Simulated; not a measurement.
# AlCu3: a trial structure relaxed

Aim: relax AlCu3 from this start, Cu3Au (L1_2) type (Pm-3m, No. 221), and see where it ends.

Method: DFT PBE, scalar-relativistic, plane waves, PAW.

**1. The structure to begin with**

The structure is cubic, space group Pm-3m (No. 221). Conventional cell: a = 3.623 Å, b = 3.623 Å, c = 3.623 Å, α = 90.00°, β = 90.00°, γ = 90.00°. Al (site symmetry m-3m) has 12 Cu at 2.56 Å as nearest neighbours. Cu (site symmetry 4/mmm) has 4 Al at 2.56 Å and 8 Cu at 2.56 Å as nearest neighbours.

As a file:

```
CELL_PARAMETERS angstrom
3.62338 0.00000 0.00000
0.00000 3.62338 0.00000
0.00000 0.00000 3.62338
ATOMIC_POSITIONS crystal
Al 0.00000 0.00000 0.00000
Cu 0.00000 0.50000 0.50000
Cu 0.50000 0.00000 0.50000
Cu 0.50000 0.50000 0.00000
```

This is candidate A: Cu3Au (L1_2) type (Pm-3m, No. 221).

**2. A first look at the start (candidate A)**

File input.yaml:

```yaml
crystal:
  lattice:
    - [3.6233750686, 0.0, 0.0]
    - [0.0, 3.6233750686, 0.0]
    - [0.0, 0.0, 3.6233750686]
  atoms:
    - { symbol: Al, position: [0.0, 0.0, 0.0] }
    - { symbol: Cu, position: [0.0, 0.5, 0.5] }
    - { symbol: Cu, position: [0.5, 0.0, 0.5] }
    - { symbol: Cu, position: [0.5, 0.5, 0.0] }
basis:
  ecutwfc: 420
kpoints:
  mp_grid: { grid: [6, 6, 6] }
hamiltonian:
  xc: pbe
scf:
  occupations: { method: gaussian, width: 0.1 }
  lower_state_search: "off"
output:
  forces: true
  stress: true
  eigenvalues: true
```

The run is started by

```bash
$ dft run input.yaml --threads 1 --pin off --max-ram 2560MiB --backend cpu --events-out ev --progress --plain --runs-dir out
```

Output (excerpt; [...] marks lines left out):

```text
Warning: RAYON_NUM_THREADS=1 ignored (pool sized by the plan → 1); use --threads N
[...]
Pseudopotentials: kind: paw
Pseudopotential: Al, paw, valence charge 3, recommended cutoff 420 eV (normal), Al.paw
Pseudopotential: Cu, paw, valence charge 19, recommended cutoff 420 eV (normal), Cu.paw
Functional definition: PBE
[...]
Crystal: 4 atoms, lattice volume = 47.571 Å³
Basis set: ecut = 420 eV, 925 PW (Γ), exchange–correlation on 50×50×50 points (8 copies of the dense FFT grid, shifted against one another)
Bands: 36, of which v1, the nominal top of the filled ones, is band 30 counted from 1 (29 counted from 0)
Symmetry: 48 space group operations
Space group: Pm-3m (ITA 221), of the structure as read, at distance tolerance 3.6e-5 Å
k-points: 20 of 216
[...]
SCF iter   1: F=—  HF=-20413.726848 eV  |F-HF|=—  |Δ(HF+E_count)|=         —  Δρ=4.07e-3  dr2=5.39e-3  ethr=1.77e-3  ⟨swp⟩=5.6  Hψ=2601  notcnv=0  defer=8
[...]
SCF iter   7: F=-20413.725954 eV  HF=-20413.725954 eV  |F-HF|=3.11e-9  |Δ(HF+E_count)|=  1.96e-10  Δρ=2.95e-6  dr2=4.73e-9  ethr=4.14e-11  ⟨swp⟩=3.9  Hψ=2112  notcnv=0
[...]
SCF converged after 7 iterations
Free energy (F): -20413.725954 eV
[...]
E sigma→0 (E₀):  -20413.723452 eV
Entropy (-TS):   -0.005004 eV (-1.251 meV/atom)
Fermi energy:    15.856109 eV
[...]
--- Forces (eV/Å), atoms counted from 1 ---
  atom   1  Al    -0.00000000    -0.00000000     0.00000000
  atom   2  Cu     0.00000000    -0.00000000     0.00000000
  atom   3  Cu     0.00000000    -0.00000000     0.00000000
  atom   4  Cu     0.00000000     0.00000000     0.00000000
[...]
--- Stress (GPa, compression-positive) ---
        7.825303      -0.000000       0.000000
        0.000000       7.825303       0.000000
        0.000000       0.000000       7.825303
  P = ⅓ Tr σ = 7.8253 GPa (78.253 kbar)
--- Band table (eV; the first three rows and the last of 20) ---
[...]
```

It took 2.3 s on 1 thread of Arm Neoverse V2, shared host; peak memory 0.31 GiB.

The probe gives pressure 7.8 GPa, largest force 0.00 eV/Å, gap on this mesh none (metal). Stress or forces are large, so a loose relaxation on a coarse mesh comes first.

**3. Coarse relaxation (candidate A)**

input.yaml, as its differences from that of step 2:

```diff
@@ -23 +23,6 @@
   eigenvalues: true
+relax:
+  adjacent_minimum: "off"
+  f_tol: 0.04
+  max_steps: 70
+  cell: { stress_tol: 0.4 }
```

The run is started by

```bash
$ dft run input.yaml --threads 1 --pin off --max-ram 2560MiB --backend cpu --events-out ev --progress --plain --runs-dir out
```

Output:

```text
Warning: RAYON_NUM_THREADS=1 ignored (pool sized by the plan → 1); use --threads N
Engine: dft, aarch64-unknown-linux-gnu
[... 4 set-up lines as earlier in the session ...]
  parameter kappa = 0.804
  parameter beta = 0.06672455060314922
  exchange = pbe_x(kappa = kappa, mu = beta*pi^2/3)
  correlation = pbe_c(beta = beta)
Crystal: 4 atoms, lattice volume = 47.571 Å³
Basis set: ecut = 420 eV, 925 PW (Γ), exchange–correlation on 50×50×50 points (8 copies of the dense FFT grid, shifted against one another)
Bands: 36, of which v1, the nominal top of the filled ones, is band 30 counted from 1 (29 counted from 0)
[... 2 set-up lines as earlier in the session ...]
k-points: 20 of 216
Non-local potential: Al, projectors of the file, l = 0: 2, l = 1: 2, l = 2: 1
Non-local potential: Cu, projectors of the file, l = 0: 3, l = 1: 2, l = 2: 3, l = 3: 1
PAW form: soft (Blöchl's): semilocal exchange-correlation on the pseudo side does not see the compensation charge
PAW one-centre angular grid: Al, 110 points (default); XC on 64 Gauss nodes
PAW one-centre angular grid: Cu, 590 points (default); XC on 64 Gauss nodes
Initial density: superposition of atomic densities (neutral atoms: chi_scale 0, normalization atom), corrected by the library's trained network
Initial wavefunctions: pseudopotential atomic-orbital guess
Functional: x = pbe(κ = 0.804, μ = 0.2195149727645171), c = pbe(β = 0.06672455060314922)
SCF iter   1: F=—  HF=-20413.726848 eV  |F-HF|=—  |Δ(HF+E_count)|=         —  Δρ=4.07e-3  dr2=5.39e-3  ethr=1.77e-3  ⟨swp⟩=5.6  Hψ=2601  notcnv=0  defer=8
preconditioner: auto → Resta (q_TF=auto, 2.836 Å⁻¹)  ε∞=13.8  [insulator: Δε(μ)=0.519 eV  Ē_g=9.014 eV  σ=0.100 eV  W_gap=0.75  n_scr=18 (ndim 8)  ℏωp=32.3 eV  f_vac=0.000  D(μ)=1.00/eV (n_scr^D=6)  ε∞_Penn≈13.8]
SCF iter   2: F=—  HF=-20413.726016 eV  |F-HF|=—  |Δ(HF+E_count)|=   8.32e-4  Δρ=9.05e-4  dr2=3.89e-4  ethr=8.98e-6  ⟨swp⟩=2.2  Hψ=1213  notcnv=0  defer=8
SCF iter   3: F=—  HF=-20413.725930 eV  |F-HF|=—  |Δ(HF+E_count)|=   8.60e-5  Δρ=7.18e-4  dr2=2.53e-4  ethr=6.49e-7  ⟨swp⟩=2.8  Hψ=1291  notcnv=0  defer=8
SCF iter   4: F=—  HF=-20413.725891 eV  |F-HF|=—  |Δ(HF+E_count)|=   3.93e-5  Δρ=1.66e-4  dr2=1.29e-5  ethr=4.21e-7  ⟨swp⟩=2.2  Hψ=930  notcnv=0  defer=8
SCF iter   5: F=—  HF=-20413.725954 eV  |F-HF|=—  |Δ(HF+E_count)|=   6.37e-5  Δρ=4.15e-5  dr2=8.08e-7  ethr=2.14e-8  ⟨swp⟩=2.0  Hψ=1054  notcnv=0  defer=8
SCF iter   6: F=—  HF=-20413.725954 eV  |F-HF|=—  |Δ(HF+E_count)|=   2.79e-7  Δρ=7.80e-6  dr2=2.49e-8  ethr=1.67e-10  ⟨swp⟩=7.8  Hψ=3240  notcnv=0
SCF iter   7: F=-20413.725954 eV  HF=-20413.725954 eV  |F-HF|=3.11e-9  |Δ(HF+E_count)|=  2.22e-10  Δρ=2.95e-6  dr2=4.73e-9  ethr=4.14e-11  ⟨swp⟩=3.8  Hψ=2102  notcnv=0
SCF 1 converged in 7 iterations: F = -20413.725954 eV  dr2 = 4.73e-9
relax step   1: F+E_penalty+E_count = -20413.72595398 eV  Δ(F+E_penalty+E_count) = +0.000e0 eV  max|allowed force component| = 9.141e-29 eV/Å  Δτ_max = 0.0000 Å  P = +7.825 GPa  Ω = 47.571 Å³  (7 SCF iters, dr2 threshold 1.00e-7 eV, accepted)
Crystal: 4 atoms, lattice volume = 48.940 Å³
Basis set: ecut = 420 eV, 949 PW (Γ), exchange–correlation on 50×50×50 points (8 copies of the dense FFT grid, shifted against one another)
Initial density: handed on by an earlier stage of this run
Initial wavefunctions: those handed on with the density
iter 1 solved again at ethr=8.12e-5 eV; its pass at ethr=3.10e-3 eV (dr2=4.87e-2 eV) is discarded
SCF iter   1: F=—  HF=-20413.782036 eV  |F-HF|=—  |Δ(HF+E_count)|=         —  Δρ=1.17e-2  dr2=4.90e-2  ethr=8.12e-5  ⟨swp⟩=1.4  Hψ=3167  notcnv=0
preconditioner: auto → Resta (q_TF=auto, 2.823 Å⁻¹)  ε∞=13.9  [insulator: Δε(μ)=0.430 eV  Ē_g=8.862 eV  σ=0.100 eV  W_gap=0.75  n_scr=18 (ndim 8)  ℏωp=31.8 eV  f_vac=0.000  D(μ)=1.00/eV (n_scr^D=6)  ε∞_Penn≈13.9]
SCF iter   2: F=—  HF=-20413.773687 eV  |F-HF|=—  |Δ(HF+E_count)|=   8.35e-3  Δρ=2.09e-3  dr2=2.87e-3  ethr=8.12e-5  ⟨swp⟩=2.0  Hψ=1069  notcnv=0
SCF iter   3: F=—  HF=-20413.772376 eV  |F-HF|=—  |Δ(HF+E_count)|=   1.31e-3  Δρ=1.72e-3  dr2=1.72e-3  ethr=4.78e-6  ⟨swp⟩=2.0  Hψ=1037  notcnv=0
SCF iter   4: F=—  HF=-20413.772056 eV  |F-HF|=—  |Δ(HF+E_count)|=   3.19e-4  Δρ=3.99e-4  dr2=6.33e-5  ethr=2.87e-6  ⟨swp⟩=2.2  Hψ=1000  notcnv=0
SCF iter   5: F=—  HF=-20413.772163 eV  |F-HF|=—  |Δ(HF+E_count)|=   1.07e-4  Δρ=6.70e-5  dr2=4.46e-6  ethr=1.06e-7  ⟨swp⟩=2.0  Hψ=1087  notcnv=0
SCF iter   6: F=-20413.772163 eV  HF=-20413.772163 eV  |F-HF|=1.98e-7  |Δ(HF+E_count)|=   1.82e-7  Δρ=1.78e-5  dr2=2.88e-7  ethr=6.67e-10  ⟨swp⟩=3.6  Hψ=3008  notcnv=0
SCF 2 converged in 6 iterations: F = -20413.772163 eV  dr2 = 2.88e-7
relax step   2: F+E_penalty+E_count = -20413.77216301 eV  Δ(F+E_penalty+E_count) = -4.621e-2 eV  max|allowed force component| = 8.112e-29 eV/Å  Δτ_max = 0.0000 Å  P = +3.310 GPa  Ω = 48.940 Å³  energy of the carried Pulay correction = -8.710e-4 eV  (6 SCF iters, dr2 threshold 4.00e-7 eV, accepted)
Crystal: 4 atoms, lattice volume = 49.995 Å³
iter 1 solved again at ethr=4.62e-5 eV; its pass at ethr=3.10e-3 eV (dr2=2.77e-2 eV) is discarded
SCF iter   1: F=—  HF=-20413.788671 eV  |F-HF|=—  |Δ(HF+E_count)|=         —  Δρ=8.76e-3  dr2=2.79e-2  ethr=4.62e-5  ⟨swp⟩=1.3  Hψ=3168  notcnv=0
preconditioner: auto → Resta (q_TF=auto, 2.813 Å⁻¹)  ε∞=14.2  [insulator: Δε(μ)=0.406 eV  Ē_g=8.689 eV  σ=0.100 eV  W_gap=0.75  n_scr=18 (ndim 8)  ℏωp=31.5 eV  f_vac=0.000  D(μ)=1.00/eV (n_scr^D=6)  ε∞_Penn≈14.2]
SCF iter   2: F=—  HF=-20413.783990 eV  |F-HF|=—  |Δ(HF+E_count)|=   4.68e-3  Δρ=1.57e-3  dr2=1.66e-3  ethr=4.62e-5  ⟨swp⟩=2.1  Hψ=977  notcnv=0
SCF iter   3: F=—  HF=-20413.783235 eV  |F-HF|=—  |Δ(HF+E_count)|=   7.56e-4  Δρ=1.29e-3  dr2=9.91e-4  ethr=2.76e-6  ⟨swp⟩=2.0  Hψ=1046  notcnv=0
SCF iter   4: F=—  HF=-20413.783051 eV  |F-HF|=—  |Δ(HF+E_count)|=   1.83e-4  Δρ=2.84e-4  dr2=3.62e-5  ethr=1.65e-6  ⟨swp⟩=2.4  Hψ=1028  notcnv=0
SCF iter   5: F=—  HF=-20413.783117 eV  |F-HF|=—  |Δ(HF+E_count)|=   6.60e-5  Δρ=4.68e-5  dr2=2.40e-6  ethr=6.04e-8  ⟨swp⟩=2.0  Hψ=1089  notcnv=0
SCF iter   6: F=-20413.783117 eV  HF=-20413.783117 eV  |F-HF|=5.75e-8  |Δ(HF+E_count)|=   3.93e-7  Δρ=1.70e-5  dr2=1.27e-7  ethr=6.67e-10  ⟨swp⟩=5.2  Hψ=3098  notcnv=0
SCF 3 converged in 6 iterations: F = -20413.783117 eV  dr2 = 1.27e-7
relax step   3: F+E_penalty+E_count = -20413.78311684 eV  Δ(F+E_penalty+E_count) = -1.095e-2 eV  max|allowed force component| = 1.509e-29 eV/Å  Δτ_max = 0.0000 Å  P = +0.278 GPa  Ω = 49.995 Å³  energy of the carried Pulay correction = -1.525e-3 eV  (6 SCF iters, dr2 threshold 4.00e-7 eV, accepted)
Initial wavefunctions: pseudopotential atomic-orbital guess (no wavefunctions were taken with the density)
iter 1 solved again at ethr=2.33e-8 eV; its pass at ethr=3.10e-3 eV (dr2=1.40e-5 eV) is discarded
SCF iter   1: F=—  HF=-20413.783160 eV  |F-HF|=—  |Δ(HF+E_count)|=         —  Δρ=1.00e-3  dr2=1.11e-5  ethr=2.33e-8  ⟨swp⟩=3.0  Hψ=4541  notcnv=0
preconditioner: auto → Resta (q_TF=auto, 2.813 Å⁻¹)  ε∞=14.3  [insulator: Δε(μ)=0.447 eV  Ē_g=8.630 eV  σ=0.100 eV  W_gap=0.75  n_scr=18 (ndim 8)  ℏωp=31.5 eV  f_vac=0.000  D(μ)=1.00/eV (n_scr^D=6)  ε∞_Penn≈14.3]
SCF iter   2: F=—  HF=-20413.784143 eV  |F-HF|=—  |Δ(HF+E_count)|=   9.83e-4  Δρ=5.11e-4  dr2=3.71e-6  ethr=1.84e-8  ⟨swp⟩=2.3  Hψ=913  notcnv=0
SCF iter   3: F=—  HF=-20413.784450 eV  |F-HF|=—  |Δ(HF+E_count)|=   3.06e-4  Δρ=5.65e-5  dr2=3.21e-7  ethr=6.18e-9  ⟨swp⟩=2.7  Hψ=1054  notcnv=0
SCF iter   4: F=—  HF=-20413.784451 eV  |F-HF|=—  |Δ(HF+E_count)|=   1.74e-6  Δρ=8.31e-6  dr2=1.68e-8  ethr=5.36e-10  ⟨swp⟩=2.4  Hψ=1233  notcnv=0
iter 5 did not close the SCF: its close was put off for the readings that it lacked (scf_convergence_deferred on its scf_iter line)
SCF iter   5: F=-20413.784451 eV  HF=-20413.784451 eV  |F-HF|=1.08e-9  |Δ(HF+E_count)|=   4.91e-8  Δρ=2.07e-6  dr2=1.23e-9  ethr=2.81e-11  ⟨swp⟩=2.0  Hψ=1029  notcnv=0
SCF iter   6: F=-20413.784451 eV  HF=-20413.784451 eV  |F-HF|=3.24e-10  |Δ(HF+E_count)|=   1.27e-9  Δρ=5.82e-7  dr2=4.57e-11  ethr=2.05e-12  ⟨swp⟩=2.3  Hψ=2472  notcnv=0
SCF 4 converged in 6 iterations: F = -20413.784451 eV  dr2 = 4.57e-11
relax step   4: F+E_penalty+E_count = -20413.78445137 eV  Δ(F+E_penalty+E_count) = -1.335e-3 eV  max|allowed force component| = 8.612e-30 eV/Å  Δτ_max = 0.0000 Å  P = +0.252 GPa  Ω = 49.995 Å³  stress off target by 2.52e-1 GPa  SCF on the basis re-selected at this cell (its energy is not comparable with the rows above)  (6 SCF iters)
basis re-selected at this cell: Δ(F+E_penalty+E_count) = -1.335e-3 eV, ΔP = -0.026 GPa vs the last step (what re-selecting the basis moved, of the pressure what is left beyond the Pulay correction that the steps carried, after the strain that the cell walked since its last selection, with what the two solves' SCF thresholds leave and, on support functions, any second-order correction that the steps lacked; it is no measure of the basis error at this ecutwfc). This SCF's stress stands 2.52e-1 GPa from its target on what of the cell is left free (relax.cell.stress_tol is 4.00e-1 GPa) and its largest allowed force component is 8.61e-30 eV/Å (relax.f_tol is 4.00e-2 eV/Å): within both
SCF converged after 6 iterations
Free energy (F): -20413.784451 eV
Harris-Foulkes:  -20413.784451 eV  (|F-HF|=3.24e-10)
Internal energy: -20413.779455 eV  (E = F + TS)
E sigma→0 (E₀):  -20413.781953 eV
Entropy (-TS):   -0.004996 eV (-1.249 meV/atom)
Fermi energy:    14.876402 eV
--- Per-component energies (eV) ---
  E_band       = -1188.741155
  E_kinetic    = 923.494499
  E_local      = -14122.043057  (includes V_loc(G=0)·N_el)
  E_nonlocal   = 1175.233920
  E_hartree    = 6282.618620
  E_xc         = -309.766131
  E_vxc        = -377.511151  (∫ρ·V_xc dr)
  E_paw        = -5452.637444  (= ΣΔE_a)
  E_vpaw       = -1353.153558  (= ΣTr[D̂ρ^β])
  E_aug_tail   = 0.000933  (compensation charges beyond the density's cutoff)
  E_ewald      = -8910.680796
  E_smearing   = -0.004996  (= −TS)
  E_closure    = -0.000000  (closes the sum)
  Σ components = -20413.784451   (vs F -20413.784451, Δ=0.00e0)
--- Forces (eV/Å), atoms counted from 1 ---
  atom   1  Al     0.00000000     0.00000000     0.00000000
  atom   2  Cu    -0.00000000     0.00000000     0.00000000
  atom   3  Cu     0.00000000     0.00000000    -0.00000000
  atom   4  Cu    -0.00000000     0.00000000     0.00000000
  max |Σ_I F_I| component: 1.74e-29 eV/Å
--- Stress (GPa, compression-positive) ---
        0.251769      -0.000000      -0.000000
       -0.000000       0.251769      -0.000000
       -0.000000      -0.000000       0.251769
  P = ⅓ Tr σ = 0.2518 GPa (2.518 kbar)
--- Band table (eV; the first three rows and the last of 20) ---
  k-point 0: bands = ["-98.2931", "-98.2827", "-98.2827", "-55.7024", "-55.7024", "-55.7024", "-55.6882", "-55.6882", "-55.6882", "-55.5675", "-55.5675", "-55.5675", "4.3161", "9.5786", "10.1223", "10.1223", "10.3918", "10.3918", "10.3918", "11.7172", "11.7172", "11.7172", "12.3281", "12.3281", "12.5373", "12.7763", "12.7763", "12.7763", "14.4770", "14.4770", "14.4770", "18.9878", "18.9878", "19.5482", "24.9826", "24.9826"]
  k-point 1: bands = ["-98.2925", "-98.2834", "-98.2828", "-55.7011", "-55.7011", "-55.7010", "-55.6887", "-55.6887", "-55.6883", "-55.5692", "-55.5683", "-55.5683", "4.6292", "9.6158", "9.9855", "10.2832", "10.4328", "10.4328", "10.4502", "11.6273", "11.6273", "11.6579", "12.2037", "12.3285", "12.4463", "12.4463", "12.4536", "12.7764", "13.1486", "15.1608", "15.1608", "19.0615", "19.4414", "21.2732", "23.3263", "23.3263"]
  k-point 2: bands = ["-98.2909", "-98.2850", "-98.2828", "-55.6980", "-55.6980", "-55.6980", "-55.6903", "-55.6903", "-55.6885", "-55.5726", "-55.5698", "-55.5698", "5.5426", "8.7390", "10.0838", "10.5317", "10.5317", "10.5894", "10.6785", "11.4397", "11.4397", "11.5171", "11.7281", "12.0425", "12.0425", "12.1216", "12.1826", "12.3644", "12.7768", "16.6113", "16.6113", "19.2758", "19.8568", "20.7579", "20.7579", "22.2100"]
  k-point 19: bands = ["-98.2862", "-98.2862", "-98.2862", "-55.7167", "-55.7167", "-55.7167", "-55.6681", "-55.6681", "-55.6681", "-55.6225", "-55.5502", "-55.5502", "8.4838", "9.8371", "9.8371", "9.8371", "11.2530", "11.2530", "11.2530", "11.8181", "11.8181", "11.8181", "11.8902", "11.8902", "11.8902", "11.9168", "11.9168", "12.6090", "12.6090", "12.6090", "13.4185", "15.8891", "16.4178", "16.4178", "16.4178", "30.9848"]
--- Relaxed structure (3 steps of the walk, 3 accepted, 1 SCFs on fresh bases) ---
  F+E_penalty+E_count = -20413.78445137 eV   max|allowed force component| = 8.612e-30 eV/Å   (the final SCF, on the basis selected at the relaxed cell)
  cell:  # Å, volume = 49.9948 Å³
    - [3.6839048642655157, -9.027796614315168e-34, -5.135813185032629e-34]
    - [-1.1595703206831482e-33, 3.6839048642655157, 6.419766481290786e-35]
    - [-5.135813185032629e-34, 6.419766481290786e-35, 3.6839048642655157]
  atoms:
    - { symbol: Al, position: [-6.367277843343427e-36, 1.4534003772908788e-36, -4.028525539594068e-48] }
    - { symbol: Cu, position: [1.0243012182785102e-35, 0.5, 0.5] }
    - { symbol: Cu, position: [0.5, 1.4534003772082752e-36, 0.5] }
    - { symbol: Cu, position: [0.5, 0.5, 4.0412202416594e-48] }
```

Wall time 9.6 s (1 thread of Arm Neoverse V2, shared host); peak memory 0.33 GiB.

Step by step:

```
step  energy from step 1 (eV/cell)  largest force component (eV/Å)  pressure (GPa)  volume (Å³)
   1                        0.0000                          0.0000            7.83        47.57
   2                       -0.0462                          0.0000            3.31        48.94
   3                       -0.0572                          0.0000            0.28        49.99
   4                       -0.0585                          0.0000            0.25        49.99
```

Step 1 is the start. Step 4 repeats the geometry before it on a plane-wave basis chosen anew for that cell, so its energy need not be comparable with the rows above.

|  | before | after | change |
| --- | --- | --- | --- |
| a (Å) | 3.623 | 3.684 | +1.7 % |
| b (Å) | 3.623 | 3.684 | +1.7 % |
| c (Å) | 3.623 | 3.684 | +1.7 % |
| volume (Å³/atom) | 11.89 | 12.50 | +5.1 % |
| shortest distance (Å) | 2.562 | 2.605 | +1.7 % |
| space group (0.01 Å) | Pm-3m | Pm-3m | same |

Forces and stress were held to the start's 48 operations: a distortion of lower symmetry was not tested.

[end of part 1 of 2]
